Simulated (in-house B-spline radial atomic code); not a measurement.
# Fm⁺: excited configurations, part 2 of 2

Aim: the energies of several excited configurations of Fm⁺ above a reference configuration, each from its own self-consistent run.

Calculated with an in-house B-spline radial atomic code; Dirac-Coulomb Hartree-Fock. Aim: the energies of several excited configurations of Fm⁺ above a reference configuration, each from its own self-consistent run. Earlier steps stand in the parts before.

## 5. [Rn] 5f11 7s1 9s1

Settings, as recorded:

```ini
Z = 100
electrons = 99.0
configuration = [Rn] 5f11 7s1 9s1
hamiltonian = dirac
method = hf
spin_polarised = False
nucleus = fermi
rms_radius = 5.885171946257791
mass_number = 257
atomic_mass = 257.095105419
speed_of_light = 137.035999084
```

Result record:

```text
{
  "status": "converged",
  "scf [iteration, energy, orbital gradient]": [
    [1, -34859.9013922, 2.43],
    [2, -34862.8020508, 0.193],
    [3, -34863.0124939, 0.0709],
    [4, -34863.0301972, 0.0289],
    [5, -34863.032501, 0.00615],
    [6, -34863.0327433, 0.000884],
    [7, -34863.0327497, 7.92e-05],
    [8, -34863.03275, 1.58e-05],
    [9, -34863.03275, 6.74e-06],
    [10, -34863.03275, 3.05e-06],
    [11, -34863.03275, 7.49e-07]
  ],
  "energy [hartree]": {"total": -34863.03275, "kinetic": 44834.4939997, "nuclear": -91945.9183134, "coulomb": 12789.9576028, "exact_exchange": -541.56603909},
  "breit [hartree]": {"gaunt": 57.21992, "retardation": -5.964981, "frequency_dependence": -1.507279},
  "qed [hartree]": {"self_energy": 49.22501, "uehling": -14.08396, "wichmann_kroll": 0.8180015},
  "recoil [hartree]": 0.04030064,
  "total_with_corrections [hartree]": -34777.2857428,
  "orbitals [hartree, bohr; first row names the columns]": [
    ["name", "occ", "eps", "<r>"],
    ["1s1/2", 2.0, -5257.0135, 0.012005],
    ["2s1/2", 2.0, -1022.5063, 0.049463],
    ["2p1/2", 2.0, -988.15136, 0.039566],
    ["2p3/2", 4.0, -773.09891, 0.050912],
    ["3s1/2", 2.0, -268.73611, 0.1293],
    ["3p1/2", 2.0, -253.00012, 0.12091],
    ["3p3/2", 4.0, -201.92725, 0.14113],
    ["3d3/2", 4.0, -177.64271, 0.12127],
    ["3d5/2", 6.0, -167.8962, 0.12708],
    ["4s1/2", 2.0, -73.976151, 0.27902],
    ["4p1/2", 2.0, -66.641033, 0.27613],
    ["4p3/2", 4.0, -52.617928, 0.31361],
    ["4d3/2", 4.0, -41.087757, 0.30755],
    ["4d5/2", 6.0, -38.583666, 0.31846],
    ["5s1/2", 2.0, -18.152573, 0.57131],
    ["5p1/2", 2.0, -15.050288, 0.58908],
    ["5p3/2", 4.0, -11.451669, 0.66695],
    ["4f5/2", 6.0, -23.389011, 0.30166],
    ["4f7/2", 8.0, -22.701821, 0.30687],
    ["5d3/2", 4.0, -6.8274733, 0.73111],
    ["5d5/2", 6.0, -6.277668, 0.75846],
    ["6s1/2", 2.0, -3.2981427, 1.2596],
    ["6p1/2", 2.0, -2.2652701, 1.3819],
    ["6p3/2", 4.0, -1.6329423, 1.6339],
    ["5f5/2", 4.7143, -1.1967763, 1.0356],
    ["5f7/2", 6.2857, -1.1165254, 1.0673],
    ["7s1/2", 1.0, -0.63779038, 3.2439],
    ["9s1/2", 1.0, -0.12131697, 12.973]
  ],
  "sum_r [bohr^k]": {"-1": 919.7548, "1": 64.57877, "2": 246.746},
  "energy_minus_base [hartree]": 0.433123924,
  "energy_minus_base_with_corrections [hartree]": 0.438693828
}
```

Run time: 2.2 s. Hardware: 1 thread, shared host.

## 6. Run with [Rn] 5f11 7s2

Changes to the settings of step 5:

```diff
@@ -2,3 +2,3 @@
 electrons = 99.0
-configuration = [Rn] 5f11 7s1 9s1
+configuration = [Rn] 5f11 7s2
 hamiltonian = dirac
```

Result record:

```text
{
  "status": "converged",
  "scf [iteration, energy, orbital gradient]": [
    [1, -34860.2713332, 2.43],
    [2, -34863.1456455, 0.194],
    [3, -34863.3585978, 0.0709],
    [4, -34863.3762521, 0.0289],
    [5, -34863.3785351, 0.00617],
    [6, -34863.3787852, 0.000908],
    [7, -34863.3787927, 8.42e-05],
    [8, -34863.3787931, 1.73e-05],
    [9, -34863.3787931, 1.04e-05],
    [10, -34863.3787931, 2.5e-06],
    [11, -34863.3787931, 1.07e-07]
  ],
  "energy [hartree]": {"total": -34863.3787932, "kinetic": 44835.0473502, "nuclear": -91966.090651, "coulomb": 12809.5073781, "exact_exchange": -541.84287038},
  "breit [hartree]": {"gaunt": 57.22032, "retardation": -5.965007, "frequency_dependence": -1.507224},
  "qed [hartree]": {"self_energy": 49.22584, "uehling": -14.08423, "wichmann_kroll": 0.8180156},
  "recoil [hartree]": 0.04030051,
  "total_with_corrections [hartree]": -34777.6307811,
  "orbitals [hartree, bohr; first row names the columns]": [
    ["name", "occ", "eps", "<r>"],
    ["1s1/2", 2.0, -5256.8146, 0.012005],
    ["2s1/2", 2.0, -1022.3086, 0.049463],
    ["2p1/2", 2.0, -987.95327, 0.039566],
    ["2p3/2", 4.0, -772.90096, 0.050912],
    ["3s1/2", 2.0, -268.53907, 0.1293],
    ["3p1/2", 2.0, -252.80277, 0.12091],
    ["3p3/2", 4.0, -201.72987, 0.14113],
    ["3d3/2", 4.0, -177.4453, 0.12127],
    ["3d5/2", 6.0, -167.69878, 0.12708],
    ["4s1/2", 2.0, -73.779322, 0.27901],
    ["4p1/2", 2.0, -66.443821, 0.27613],
    ["4p3/2", 4.0, -52.42065, 0.31361],
    ["4d3/2", 4.0, -40.890505, 0.30755],
    ["4d5/2", 6.0, -38.38639, 0.31846],
    ["5s1/2", 2.0, -17.956257, 0.57128],
    ["5p1/2", 2.0, -14.853281, 0.58908],
    ["5p3/2", 4.0, -11.254541, 0.667],
    ["4f5/2", 6.0, -23.191716, 0.30166],
    ["4f7/2", 8.0, -22.504489, 0.30687],
    ["5d3/2", 4.0, -6.6303958, 0.73113],
    ["5d5/2", 6.0, -6.0804754, 0.75848],
    ["6s1/2", 2.0, -3.1040769, 1.2583],
    ["6p1/2", 2.0, -2.0700434, 1.3846],
    ["6p3/2", 4.0, -1.4405082, 1.6459],
    ["5f5/2", 4.7143, -0.99991401, 1.0372],
    ["5f7/2", 6.2857, -0.91956251, 1.0696],
    ["7s1/2", 2.0, -0.46952992, 3.4562]
  ],
  "sum_r [bohr^k]": {"-1": 919.9565, "1": 55.34824, "2": 75.35985},
  "energy_minus_base [hartree]": 0.0870807695,
  "energy_minus_base_with_corrections [hartree]": 0.093655504
}
```

It took 2.1 s on 1 thread, shared host.

## 7. Configuration [Xe] 4f14 5d10 5f12 6s2 6p5 7s1 7p1

Changes to the settings of step 6:

```diff
@@ -2,3 +2,3 @@
 electrons = 99.0
-configuration = [Rn] 5f11 7s2
+configuration = [Xe] 4f14 5d10 5f12 6s2 6p5 7s1 7p1
 hamiltonian = dirac
```

Result record:

```text
{
  "status": "converged",
  "scf [iteration, energy, orbital gradient]": [
    [1, -34859.2615689, 2.43],
    [2, -34862.0551381, 0.205],
    [3, -34862.3546425, 0.0696],
    [4, -34862.3729721, 0.0289],
    [5, -34862.3750604, 0.00646],
    [6, -34862.3753064, 0.00123],
    [7, -34862.3753157, 0.000338],
    [8, -34862.3753189, 2.56e-05],
    [9, -34862.3753189, 1e-05],
    [10, -34862.3753189, 4.09e-07]
  ],
  "energy [hartree]": {"total": -34862.3753189, "kinetic": 44832.4977324, "nuclear": -91966.4172998, "coulomb": 12813.2598139, "exact_exchange": -541.715565341},
  "breit [hartree]": {"gaunt": 57.2096, "retardation": -5.963507, "frequency_dependence": -1.506832},
  "qed [hartree]": {"self_energy": 49.22267, "uehling": -14.08355, "wichmann_kroll": 0.8179745},
  "recoil [hartree]": 0.04029782,
  "total_with_corrections [hartree]": -34776.6386639,
  "orbitals [hartree, bohr; first row names the columns]": [
    ["name", "occ", "eps", "<r>"],
    ["1s1/2", 2.0, -5256.7993, 0.012005],
    ["2s1/2", 2.0, -1022.269, 0.049463],
    ["2p1/2", 2.0, -987.91819, 0.039565],
    ["2p3/2", 4.0, -772.86046, 0.050912],
    ["3s1/2", 2.0, -268.47909, 0.1293],
    ["3p1/2", 2.0, -252.74399, 0.12091],
    ["3p3/2", 4.0, -201.66991, 0.14113],
    ["3d3/2", 4.0, -177.38873, 0.12126],
    ["3d5/2", 6.0, -167.6412, 0.12708],
    ["4s1/2", 2.0, -73.718297, 0.27903],
    ["4p1/2", 2.0, -66.382876, 0.27615],
    ["4p3/2", 4.0, -52.360847, 0.31362],
    ["4d3/2", 4.0, -40.832477, 0.30756],
    ["4d5/2", 6.0, -38.32845, 0.31847],
    ["5s1/2", 2.0, -17.897495, 0.57175],
    ["5p1/2", 2.0, -14.798692, 0.59004],
    ["5p3/2", 4.0, -11.208258, 0.66857],
    ["4f5/2", 6.0, -23.135442, 0.30166],
    ["4f7/2", 8.0, -22.448035, 0.30687],
    ["5d3/2", 4.0, -6.601854, 0.7326],
    ["5d5/2", 6.0, -6.0549744, 0.76043],
    ["5f5/2", 5.1429, -0.98138504, 1.054],
    ["5f7/2", 6.8571, -0.90358183, 1.0887],
    ["6s1/2", 2.0, -3.0663605, 1.2649],
    ["6p1/2", 1.6667, -2.0791855, 1.3917],
    ["6p3/2", 3.3333, -1.469571, 1.6481],
    ["7s1/2", 1.0, -0.52442056, 3.4121],
    ["7p1/2", 0.33333, -0.34847275, 4.2507],
    ["7p3/2", 0.66667, -0.30319149, 4.8482]
  ],
  "sum_r [bohr^k]": {"-1": 919.9598, "1": 56.27013, "2": 85.10702},
  "energy_minus_base [hartree]": 1.09055499,
  "energy_minus_base_with_corrections [hartree]": 1.08577273
}
```

Run time: 2.3 s. Hardware: 1 thread, shared host.

## 8. All configurations in order

The summary covers parts 1 to 2.

| net move | configuration | energy above the reference (eV) | with Breit, QED, recoil (eV) | largest <r> (bohr) |
| --- | --- | --- | --- | --- |
| 5f → 7s | [Rn] 5f11 7s2 | 2.370 | 2.548 | 3.46 |
| 7s → 6f | [Rn] 5f12 6f1 | 8.169 | 8.136 | 9.05 |
| 5f → 9s | [Rn] 5f11 7s1 9s1 | 11.786 | 11.937 | 13.0 |
| 5f → 11g | [Rn] 5f11 7s1 11g1 | 14.527 | 14.675 | 85.7 |
| 6p → 7p | [Xe] 4f14 5d10 5f12 6s2 6p5 7s1 7p1 | 29.676 | 29.545 | 4.85 |
| 6p → 8s | [Xe] 4f14 5d10 5f12 6s2 6p5 7s1 8s1 | 32.615 | 32.485 | 7.59 |

Quantum defects of the promoted electron, δ = n − ζ/√(−2ε) with ζ = 2 and ε its orbital energy in hartree:

| promotion | δ |
| --- | --- |
| 5f → 9s | 4.940 |
| 5f → 11g | 0.005 |
| 6p → 8s | 5.032 |

What this shows: The energies run from 2.370 eV (5f → 7s) to 32.615 eV (6p → 8s). 3 of them lie more than 2 % above the ionisation threshold that Koopmans' theorem gives (11.617 eV), where such states can decay by emitting an electron. Of those tabulated, the defect is largest for 8s (5.03) and least for 11g (0.00): low angular momentum penetrates the core, high angular momentum stays outside it. Two partly filled shells share a symmetry and can mix in the average, which may lower the energy, for: 7s → 6f; 5f → 9s; 6p → 7p; 6p → 8s. These are averages over configurations, without correlation, not spectroscopic levels.
